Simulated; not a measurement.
# MnF3: densities and their differences, part 2 of 3

For MnF3 at its listed geometry, this session asks how the density differs from that of free atoms, which states sit where, how compression changes the bonding charge, how the density follows a moved atom and how the functional moves the density.

DFT PBE+U, scalar-relativistic, plane waves, PAW.

## Step 5: The cell at 90 % of its volume

Fractional coordinates and the k mesh are kept.

The input, input.yaml:

```yaml
crystal:
  lattice:
    - [0.0, -4.8631700303, 0.0]
    - [-4.2983587403, -2.4315850151, 0.0]
    - [-1.2258929919, -2.4315850151, -4.3230191115]
  atoms:
    - { symbol: Mn, position: [0.0, 0.0, 0.5], spin: 3.23 }
    - { symbol: Mn, position: [0.5, 0.5, 0.0], spin: 3.23 }
    - { symbol: F, position: [0.84, 0.624, 0.768], spin: 0.03 }
    - { symbol: F, position: [0.232, 0.876, 0.732], spin: 0.03 }
    - { symbol: F, position: [0.16, 0.376, 0.232], spin: 0.03 }
    - { symbol: F, position: [0.768, 0.124, 0.268], spin: 0.03 }
    - { symbol: F, position: [0.633, 0.25, 0.75], spin: 0.02 }
    - { symbol: F, position: [0.367, 0.75, 0.25], spin: 0.02 }
magnetization:
  spin_polarized: true
basis:
  ecutwfc: 420
  fft_grid_basis: typed
kpoints:
  mp_grid: { grid: [6, 6, 6] }
hamiltonian:
  xc: pbe
  hubbard: { sites: [{ species: Mn, l: d, u_eff: 3.9 }] }
  pseudopotentials: { kind: paw }
scf:
  occupations: { method: gaussian, width: 0.05 }
output:
  forces: true
  stress: true
  eigenvalues: true
  bader: true
  write_density: true
  volumetric_format: npy
  populations: true
  elf: true
```

Command:

```console
$ dft run input.yaml --threads 2 --pin off --max-ram 4096MiB --backend cpu --events-out ev --progress --plain --runs-dir out
```

The program printed:

```text
Warning: RAYON_NUM_THREADS=2 ignored (pool sized by the plan → 2); use --threads N
Mn: projections on atomic orbitals take those of the free atom [Ne] 3s2 3p6 3d5 4s2, of charge +0.00 (hamiltonian.pseudopotentials.projection_atoms); the dataset's partial waves leave at most 9.0e-7 of an orbital's norm unspanned inside its sphere
F: projections on atomic orbitals take those of the free atom [He] 2s2 2p5, of charge +0.00 (hamiltonian.pseudopotentials.projection_atoms); the dataset's partial waves leave at most 1.6e-8 of an orbital's norm unspanned inside its sphere
Engine: dft, aarch64-unknown-linux-gnu
Pseudopotentials: kind: paw
Pseudopotential: Mn, paw, valence charge 15, recommended cutoff 420 eV (normal), Mn.paw
Pseudopotential: F, paw, valence charge 7, recommended cutoff 420 eV (normal), F.paw
Functional definition: PBE
  parameter kappa = 0.804
  parameter beta = 0.06672455060314922
  exchange = pbe_x(kappa = kappa, mu = beta*pi^2/3)
  correlation = pbe_c(beta = beta)
Crystal: 8 atoms, lattice volume = 90.367 Å³
Basis set: ecut = 420 eV, 1767 PW (Γ), exchange–correlation on 72×72×72 points (8 copies of the dense FFT grid, shifted against one another)
Bands: 48, of which v1, the nominal top of the filled ones, is band 36 counted from 1 (35 counted from 0)
Symmetry: 4 space group operations
Space group: C2/c (ITA 15), of the structure as read, at distance tolerance 4.5e-5 Å
Magnetic group: BNS 15.85 (UNI 92), of the structure as read, at distance tolerance 4.5e-5 Å
k-points: 68 of 216
Non-local potential: Mn, projectors of the file, l = 0: 3, l = 1: 2, l = 2: 3, l = 3: 1
Non-local potential: F, projectors of the file, l = 0: 2, l = 1: 2, l = 2: 1
PAW form: soft (Blöchl's): semilocal exchange-correlation on the pseudo side does not see the compensation charge
PAW one-centre angular grid: Mn, 590 points (default); XC on 64 Gauss nodes
PAW one-centre angular grid: F, 110 points (default); XC on 64 Gauss nodes
Initial density: superposition of atomic densities (chi_scale 0.1, normalization cell, long waves kept (reshape's long-wave potential 0.03 eV rms))
Starting moments: Σ|m| = 6.62 μB on 8 of 8 sites
Initial wavefunctions: pseudopotential atomic-orbital guess
Functional: x = pbe(κ = 0.804, μ = 0.2195149727645171), c = pbe(β = 0.06672455060314922)
SCF iter   1: F=—  HF=-12667.210570 eV  |F-HF|=—  |Δ(HF+E_count)|=         —  Δρ=3.82e-1 (↑2.10e-1 ↓3.82e-1)  dr2=3.04e2  dr2_m=6.77e0  M=4.340 μB ∫|m|=4.367 μB  β_m=0.30  ethr=3.10e-3  ⟨swp⟩=6.2  Hψ=26274  notcnv=0  defer=22
preconditioner: auto → Kerker (q_TF=auto, 2.627 Å⁻¹)  [metal: Δε(μ)=0.003 eV  Ē_g=14.561 eV  σ=0.050 eV  W_gap=0.04  n_scr=26 (ndim 8)  ℏωp=29.2 eV  f_vac=0.101  D(μ)=14.23/eV (n_scr^D=232)]
spin=Collinear: Kerker preconditioning applied to the charge; magnetization (m = ρ↑ − ρ↓) channel mixes plain (no charge-response kernel on spin).
SCF iter   2: F=—  HF=-12645.484839 eV  |F-HF|=—  |Δ(HF+E_count)|=    2.17e1  Δρ=1.29e-1 (↑8.20e-2 ↓1.29e-1)  dr2=1.24e1  dr2_m=4.15e0  M=8.000 μB ∫|m|=8.065 μB  β_m=0.30  ethr=3.10e-3  ⟨swp⟩=4.0  Hψ=16748  notcnv=0  defer=552
preconditioner: auto → Resta (q_TF=auto, 2.627 Å⁻¹)  ε∞=4.0  [insulator: Δε(μ)=0.083 eV  Ē_g=16.799 eV  σ=0.050 eV  W_gap=0.75  n_scr=26 (ndim 8)  ℏωp=29.2 eV  f_vac=0.079  D(μ)=0.10/eV (n_scr^D=0)  ε∞_Penn≈4.0]
spin=Collinear: Resta preconditioning applied to the charge; magnetization (m = ρ↑ − ρ↓) channel mixes plain (no charge-response kernel on spin).
SCF iter   3: F=—  HF=-12644.680017 eV  |F-HF|=—  |Δ(HF+E_count)|=   8.05e-1  Δρ=8.18e-2 (↑5.42e-2 ↓8.18e-2)  dr2=3.46e0  dr2_m=2.43e0  M=8.000 μB ∫|m|=8.090 μB  β_m=0.30  ethr=3.10e-3  ⟨swp⟩=3.0  Hψ=14176  notcnv=0  defer=563
SCF iter   4: F=—  HF=-12645.358370 eV  |F-HF|=—  |Δ(HF+E_count)|=   6.78e-1  Δρ=5.19e-2 (↑5.19e-2 ↓3.93e-2)  dr2=5.24e-1  dr2_m=1.57e0  M=8.000 μB ∫|m|=8.121 μB  β_m=0.30  ethr=3.10e-3  ⟨swp⟩=3.4  Hψ=14516  notcnv=0  defer=566
SCF iter   5: F=—  HF=-12645.815356 eV  |F-HF|=—  |Δ(HF+E_count)|=   4.57e-1  Δρ=3.66e-2 (↑2.63e-2 ↓3.66e-2)  dr2=1.58e-1  dr2_m=7.95e-1  M=8.000 μB ∫|m|=8.119 μB  β_m=0.30  ethr=7.28e-4  ⟨swp⟩=3.0  Hψ=14000  notcnv=0  defer=562
SCF iter   6: F=—  HF=-12646.079047 eV  |F-HF|=—  |Δ(HF+E_count)|=   2.64e-1  Δρ=2.70e-2 (↑1.89e-2 ↓2.70e-2)  dr2=1.01e-1  dr2_m=4.23e-1  M=8.000 μB ∫|m|=8.122 μB  β_m=0.30  ethr=2.19e-4  ⟨swp⟩=2.3  Hψ=8400  notcnv=0  defer=562
Mixer restart at iter 6: flushing history
spin-set hold released at iteration 6 (site moments contracting): the magnetisation degrees of freedom join the quasi-Newton model from the next iteration; the mixer history was flushed
SCF iter   7: F=—  HF=-12646.199888 eV  |F-HF|=—  |Δ(HF+E_count)|=   1.21e-1  Δρ=1.85e-2 (↑1.47e-2 ↓1.85e-2)  dr2=3.07e-2  dr2_m=2.25e-1  M=8.000 μB ∫|m|=8.125 μB  β_m=0.65  ethr=1.41e-4  ⟨swp⟩=2.0  Hψ=7665  notcnv=0  defer=562
SCF iter   8: F=—  HF=-12646.349144 eV  |F-HF|=—  |Δ(HF+E_count)|=   1.49e-1  Δρ=3.16e-3 (↑3.16e-3 ↓2.90e-3)  dr2=2.33e-2  dr2_m=8.37e-4  M=8.000 μB ∫|m|=8.123 μB  β_m=0.55  ethr=4.26e-5  ⟨swp⟩=2.1  Hψ=12536  notcnv=0  defer=562
SCF iter   9: F=—  HF=-12646.343647 eV  |F-HF|=—  |Δ(HF+E_count)|=   5.50e-3  Δρ=6.89e-4 (↑6.86e-4 ↓6.89e-4)  dr2=3.50e-4  dr2_m=1.95e-4  M=8.000 μB ∫|m|=8.123 μB  β_m=0.77  ethr=3.24e-5  ⟨swp⟩=2.1  Hψ=10242  notcnv=0  defer=562
SCF iter  10: F=—  HF=-12646.344109 eV  |F-HF|=—  |Δ(HF+E_count)|=   4.62e-4  Δρ=2.35e-4 (↑2.35e-4 ↓1.77e-4)  dr2=3.02e-5  dr2_m=2.35e-5  M=8.000 μB ∫|m|=8.120 μB  β_m=0.89  ethr=4.86e-7  ⟨swp⟩=2.0  Hψ=10033  notcnv=0  defer=562
SCF iter  11: F=—  HF=-12646.344189 eV  |F-HF|=—  |Δ(HF+E_count)|=   7.99e-5  Δρ=7.32e-5 (↑7.32e-5 ↓6.14e-5)  dr2=5.62e-6  dr2_m=1.05e-6  M=8.000 μB ∫|m|=8.119 μB  β_m=0.91  ethr=4.19e-8  ⟨swp⟩=2.0  Hψ=10885  notcnv=0  defer=562
SCF iter  12: F=—  HF=-12646.344192 eV  |F-HF|=—  |Δ(HF+E_count)|=   3.13e-6  Δρ=5.58e-5 (↑5.58e-5 ↓4.01e-5)  dr2=4.37e-6  dr2_m=2.33e-7  M=8.000 μB ∫|m|=8.119 μB  β_m=0.85  ethr=7.81e-9  ⟨swp⟩=2.0  Hψ=9769  notcnv=0  defer=562
SCF iter  13: F=—  HF=-12646.344192 eV  |F-HF|=—  |Δ(HF+E_count)|=   3.73e-7  Δρ=1.56e-5 (↑1.56e-5 ↓1.03e-5)  dr2=3.09e-7  dr2_m=1.92e-8  M=8.000 μB ∫|m|=8.119 μB  β_m=0.89  ethr=6.06e-9  ⟨swp⟩=2.0  Hψ=9439  notcnv=0  defer=562
SCF iter  14: F=-12646.344192 eV  HF=-12646.344192 eV  |F-HF|=1.70e-8  |Δ(HF+E_count)|=   2.35e-8  Δρ=4.46e-6 (↑4.46e-6 ↓3.24e-6)  dr2=2.53e-8  dr2_m=2.36e-9  M=8.000 μB ∫|m|=8.119 μB  ethr=1.39e-10  ⟨swp⟩=11.5  Hψ=28994  notcnv=0
SCF 1 converged in 14 iterations: F = -12646.344192 eV  dr2 = 2.53e-8
SCF converged after 14 iterations
Magnetization: 8.0000 μB (40.0000 up, 32.0000 down)
Absolute magnetization: 8.1292 μB (∫|ρ↑−ρ↓|, with the PAW one-centre terms)
Spin contamination: 0.0473 ħ² per cell (⟨S²⟩ above its minimum at these occupations)
Per-site moments (μB) at R_I (Å): [(3.119637297357128, 0.7147324230248668), (3.119637297357128, 0.7147324230248667), (0.05432578599535012, 0.7147324230248671), (0.05432578599535009, 0.7147324230248668), (0.054325785995349894, 0.7147324230248667), (0.05432578599535017, 0.7147324230248668), (0.03573128145981763, 0.760513571049095), (0.035731281459817604, 0.7605135710490949)]
Free energy (F): -12646.344192 eV
Harris-Foulkes:  -12646.344192 eV  (|F-HF|=1.70e-8)
Internal energy: -12646.344192 eV  (E = F + TS)
E sigma→0 (E₀):  -12646.344192 eV
Fermi energy:    6.163230 eV
--- Per-component energies (eV) ---
  E_band       = -968.670906
  E_kinetic    = 1841.839752
  E_local      = -8920.803443  (includes V_loc(G=0)·N_el)
  E_nonlocal   = 933.203617
  E_hartree    = 3539.651300
  E_xc         = -703.081448
  E_vxc        = -900.685384  (∫ρ·V_xc dr)
  E_hubbard    = 3.029723  (on-site DFT+U / exact-exchange correction)
  E_vhub       = -13.094675  (the Hubbard potential's part of the band-sum identity)
  E_paw        = -3803.844946  (= ΣΔE_a)
  E_vpaw       = -988.452640  (= ΣTr[D̂ρ^β])
  E_aug_tail   = 0.012497  (compensation charges beyond the density's cutoff)
  E_ewald      = -5536.351243
  E_smearing   = -0.000000  (= −TS)
  E_closure    = 0.000000  (closes the sum)
  Σ components = -12646.344192   (vs F -12646.344192, Δ=0.00e0)
--- Forces (eV/Å), atoms counted from 1 ---
  atom   1  Mn     0.00000000     0.00000000     0.00000000
  atom   2  Mn     0.00000000     0.00000000     0.00000000
  atom   3  F      0.24870718    -1.75072188     1.11666230
  atom   4  F     -0.24870718    -1.75072188    -1.11666230
  atom   5  F     -0.24870718     1.75072188    -1.11666230
  atom   6  F      0.24870718     1.75072188     1.11666230
  atom   7  F      0.00000000     0.96246983     0.00000000
  atom   8  F     -0.00000000    -0.96246983    -0.00000000
  max |Σ_I F_I| component: 4.44e-16 eV/Å
--- Stress (GPa, compression-positive) ---
       22.344826       0.000000       1.580108
        0.000000      31.664553       0.000000
        1.580041       0.000000      27.894130
  P = ⅓ Tr σ = 27.3012 GPa (273.012 kbar)
--- Band table (eV; the first three rows and the last of 136) ---
  k-point 0 ↑: bands = ["-76.1540", "-76.1527", "-45.1182", "-45.1166", "-44.9165", "-44.8975", "-44.6296", "-44.6254", "-18.3381", "-17.4830", "-17.4520", "-17.3541", "-17.1562", "-17.1119", "-2.3230", "-2.1800", "-1.9003", "-1.7362", "-1.6151", "-1.5431", "-0.3286", "-0.3164", "0.0764", "0.5477", "0.9000", "1.2038", "1.6146", "2.1421", "2.2388", "2.2791", "2.3771", "2.4535", "2.4715", "2.5038", "2.8099", "3.3117", "3.3741", "3.7685", "4.5737", "4.6623", "8.2750", "8.4730", "11.7617", "17.0049", "18.2921", "18.9783", "18.9986", "19.9884"]
  k-point 1 ↑: bands = ["-76.1539", "-76.1528", "-45.1181", "-45.1167", "-44.9153", "-44.8988", "-44.6294", "-44.6257", "-18.2773", "-17.4891", "-17.4689", "-17.3553", "-17.1915", "-17.1293", "-2.2005", "-2.1056", "-1.7433", "-1.6134", "-1.5778", "-1.4378", "-0.4964", "-0.4653", "-0.1620", "0.5049", "0.7034", "0.9425", "1.6792", "2.0371", "2.1220", "2.2052", "2.2566", "2.4189", "2.5921", "2.8559", "3.0565", "3.4034", "3.4732", "3.7085", "4.6166", "4.6618", "8.1581", "8.3304", "12.1186", "16.6451", "18.2259", "18.9890", "19.0139", "19.7887"]
  k-point 2 ↑: bands = ["-76.1537", "-76.1530", "-45.1178", "-45.1170", "-44.9118", "-44.9024", "-44.6286", "-44.6265", "-18.1084", "-17.6391", "-17.4295", "-17.3422", "-17.2481", "-17.1752", "-1.8974", "-1.8839", "-1.5124", "-1.3005", "-1.2946", "-1.1412", "-0.8815", "-0.7344", "-0.5634", "0.0770", "0.2089", "0.3988", "1.8239", "1.9218", "2.0918", "2.1983", "2.2047", "2.3516", "2.9443", "3.1848", "3.2461", "3.4747", "3.5732", "3.6292", "4.7584", "4.7712", "7.9037", "8.0070", "13.0590", "15.6013", "18.5637", "19.0782", "19.1308", "19.4864"]
  k-point 67 ↓: bands = ["-71.8717", "-71.8717", "-41.4289", "-41.4288", "-40.7333", "-40.7332", "-39.9738", "-39.9737", "-17.6902", "-17.6593", "-17.2344", "-17.2111", "-17.0930", "-17.0605", "-1.0986", "-1.0686", "-0.5847", "-0.4437", "0.1739", "0.2404", "0.4264", "0.5560", "1.2339", "1.3979", "1.5245", "1.7131", "2.0693", "2.1319", "2.1755", "2.3063", "2.6298", "2.7114", "9.2042", "9.2121", "9.4930", "9.5197", "9.6493", "9.6621", "10.0351", "10.0890", "11.0599", "11.1084", "15.5991", "15.7529", "17.2006", "17.4261", "19.5701", "20.4012"]
Occupation matrices written to <dir>
--- Löwdin populations: 8 sites ---
  site symbol       q [e]    m [muB]
     0     Mn     13.3611     3.7425
     1     Mn     13.3611     3.7425
     2      F      7.5087     0.0808
     3      F      7.5087     0.0808
     4      F      7.5087     0.0808
     5      F      7.5087     0.0808
     6      F      7.5155     0.0640
     7      F      7.5155     0.0640
  spilling = 0.002944 (of n_electrons = 72.000000)
--- Bader charges: 8 sites ---
  site symbol  charge [e]  shift [e]    m [muB]
     0     Mn      2.0369     0.0106     3.7120
     1     Mn      2.0370     0.0106     3.7120
     2      F     -0.6784     0.0037     0.1029
     3      F     -0.6783     0.0037     0.1029
     4      F     -0.6784     0.0037     0.1029
     5      F     -0.6783     0.0037     0.1029
     6      F     -0.6802     0.0032     0.0823
     7      F     -0.6802     0.0032     0.0823
  estimated error of the sums over rays = 1.8e-4 e
```

Run time: 1.9 min. Hardware: 2 threads of Arm Neoverse N1, shared host; peak memory 0.82 GiB.

Deformation density at this volume.

Deformation density in a lattice plane of the grid's cell (edges 4.86 and 4.94 Å, at 0.250 of the third edge), which holds F.

Ten even steps from ' ' (-74.61 × 10⁻³ e/Å³) to '@' (393.55 × 10⁻³ e/Å³):
```
..      ..::::::......................::::::::..
..    ..::--==----::............................
..  ....::--==--------::........................
..  ....::--====::++**--::......................
..........::--++==++@@##--::....................
......  ....--====::==**--::....................
......    ....--==--------::....................
..........  ....::------::::....................
::::::::....    ....::::........................
::--==----::..          ......................::
::==####++==--..                  ............::
::--==**++====--..            ..................
..::..  ==++====::..        ..............  ....
..::--::==**++==--..      ..::::----::::....  ..
  ..::--======--::....    ..::--======--::....  
    ....::----::::....    ..::------++++==--::..
        ..............    ....::::  ::++====--..
..            ................::::::++##++====::
..                  ............::--++%%**====::
..          ......................::::--==----::
```
Columns run along the first of these edges and rows up along the second, over one cell in 24 and 20 even steps from the bottom left corner. Atoms in the plane (fractional): F at (0.16, 0.38), F at (0.77, 0.12), F at (0.37, 0.75).

> What does the deformation density say about the bonding?

F–Mn (1.73 Å): Δρ is +0.04 e/Å³ at the midpoint.
F–Mn (1.84 Å): Δρ is +0.02 e/Å³ at the midpoint, with little build-up between the atoms.
F–Mn (2.02 Å): Δρ is +0.007 e/Å³ at the midpoint: little charge gathers at the midpoint.
Outside the cores the largest gain is 0.23 e/Å³, at the edge of the F core regions, and the largest loss 0.08 e/Å³, at the edge of the Mn core regions.
The rearranged charge, half the integral of |Δρ|, is about 0.22 e an atom.
Bader charges: Mn +2.04 and F −0.68 e.

## Step 6: Moving F8 by 0.05 Å

The shift is (0.000, 0.000, 0.050) Å; all periodic copies of the atom move with it.

The input, input.yaml:

```yaml
crystal:
  lattice:
    - [0.0, -5.037, 0.0]
    - [-4.452, -2.5185, 0.0]
    - [-1.2697115178, -2.5185, -4.4775418357]
  atoms:
    - { symbol: Mn, position: [0.0, 0.0, 0.5], spin: 3.23 }
    - { symbol: Mn, position: [0.5, 0.5, 0.0], spin: 3.23 }
    - { symbol: F, position: [0.84, 0.624, 0.768], spin: 0.03 }
    - { symbol: F, position: [0.232, 0.876, 0.732], spin: 0.03 }
    - { symbol: F, position: [0.16, 0.376, 0.232], spin: 0.03 }
    - { symbol: F, position: [0.768, 0.124, 0.268], spin: 0.03 }
    - { symbol: F, position: [0.633, 0.25, 0.75], spin: 0.02 }
    - { symbol: F, position: [0.3709910278, 0.753184786, 0.2388331585], spin: 0.02 }
magnetization:
  spin_polarized: true
basis:
  ecutwfc: 420
  fft_grid_basis: typed
kpoints:
  mp_grid: { grid: [6, 6, 6] }
hamiltonian:
  xc: pbe
  hubbard: { sites: [{ species: Mn, l: d, u_eff: 3.9 }] }
  pseudopotentials: { kind: paw }
scf:
  occupations: { method: gaussian, width: 0.05 }
output:
  forces: true
  stress: true
  eigenvalues: true
  bader: true
  write_density: true
  volumetric_format: npy
  populations: true
```

Command:

```console
$ dft run input.yaml --threads 2 --pin off --max-ram 4096MiB --backend cpu --events-out ev --progress --plain --runs-dir out
```

The program printed (excerpt; [...] marks lines left out):

```text
Warning: RAYON_NUM_THREADS=2 ignored (pool sized by the plan → 2); use --threads N
Mn: projections on atomic orbitals take those of the free atom [Ne] 3s2 3p6 3d5 4s2, of charge +0.00 (hamiltonian.pseudopotentials.projection_atoms); the dataset's partial waves leave at most 9.0e-7 of an orbital's norm unspanned inside its sphere
[...]
  spilling = 0.003111 (of n_electrons = 72.000000)
--- Bader charges: 8 sites ---
  site symbol  charge [e]  shift [e]    m [muB]
     0     Mn      2.0337     0.0071     3.7977
     1     Mn      2.0371     0.0075     3.7752
     2      F     -0.6788     0.0026     0.0775
     3      F     -0.6772     0.0026     0.0774
     4      F     -0.6791     0.0026     0.0782
     5      F     -0.6772     0.0026     0.0769
     6      F     -0.6795     0.0022     0.0585
     7      F     -0.6789     0.0022     0.0586
  estimated error of the sums over rays = 2.1e-4 e
```

Wall time 4.4 min (2 threads of Arm Neoverse N1, shared host); peak memory 1.1 GiB.

Change of the density less the rigid motion of the neutral atom's own density.

About 0.05 e is rearranged in the cell. The largest gain outside the cores, 0.04 e/Å³, lies at the edge of the F core regions, and the largest loss, 0.04 e/Å³, at the edge of the F core regions.

The force on it changes by 0.35 eV/Å along the move, against it: a stiffness of about 7.1 eV/Å² for this sublattice shift.

(Part 2 of 3 ends here.)
